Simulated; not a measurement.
Debugging a conversion between chain and input file of Cs₂ScCuCl₆, space group Fm-3m (the DFT code, driven from Python).

`cs2sccucl6_convert.py`:
```python
"""Write the input file for Cs2ScCuCl6 without running it."""

import dft as az

XC = "pbe"
CUTOFF_EV = 550
K_SPACING = 0.4
OCCUPATIONS = "fixed"

structure = (
    az.Lattice.fcc(10.302464)
    .space_group(0)
    .atom("Cs", (0.25, 0.25, 0.75))
    .atom("Sc", (0.0, 0.0, 0.0))
    .atom("Cu", (0.5, 0.0, 0.0))
    .atom("Cl", (0.245553, 0.0, 0.0))
    .primitive()
)

job = (
    structure.calculation()
    .functional(XC)  # level of theory
    .pseudopotentials("paw")
    .basis(CUTOFF_EV)  # cutoff of the orbital basis
    .kpoints(spacing=K_SPACING)
    .occupations(OCCUPATIONS)
    .phonons("fd", supercell=2, temperatures=(0, 800, 100))
)
print(job.to_yaml())
```

Output of `python cs2sccucl6_convert.py`:
```text
Traceback (most recent call last):
  File "cs2sccucl6_convert.py", line 12, in <module>
    .space_group(0)
     ~~~~~~~~~~~^^^
  ...
dft.errors.InputError: .space_group(0): the space groups are numbered 1 to 230, got 0  [crystal.space_group]
```
(Library frames cut from the traceback.)

Why does it end like this?

The fault: space groups are numbered 1 to 230. Mended:

```diff
--- before
+++ after
@@ -11,3 +11,3 @@
     az.Lattice.fcc(10.302464)
-    .space_group(0)
+    .space_group(225)
     .atom("Cs", (0.25, 0.25, 0.75))
```

With that change:

```console
$ python cs2sccucl6_convert.py
crystal:
  lattice:
    bravais: fcc
    a: 10.302464
  space_group: 225
  atoms:
    - { symbol: Cs, position: [0.25, 0.25, 0.75] }
    - { symbol: Sc, position: [0.0, 0.0, 0.0] }
    - { symbol: Cu, position: [0.5, 0.0, 0.0] }
    - { symbol: Cl, position: [0.245553, 0.0, 0.0] }
  reduce_to_primitive: true
basis:
  ecutwfc: 550.0
kpoints:
  mp_grid:
    kspacing: 0.4
hamiltonian:
  xc: pbe
  pseudopotentials:
    kind: paw
scf:
  occupations:
    method: fixed
phonons:
  method: fd
  supercell: [2, 2, 2]
  temperatures:
    t_min: 0.0
    t_max: 800.0
    t_step: 100.0
```

The input is only written out: it wasn't run, and its settings aren't tested. The structure comes from a database and needn't be a stable phase.
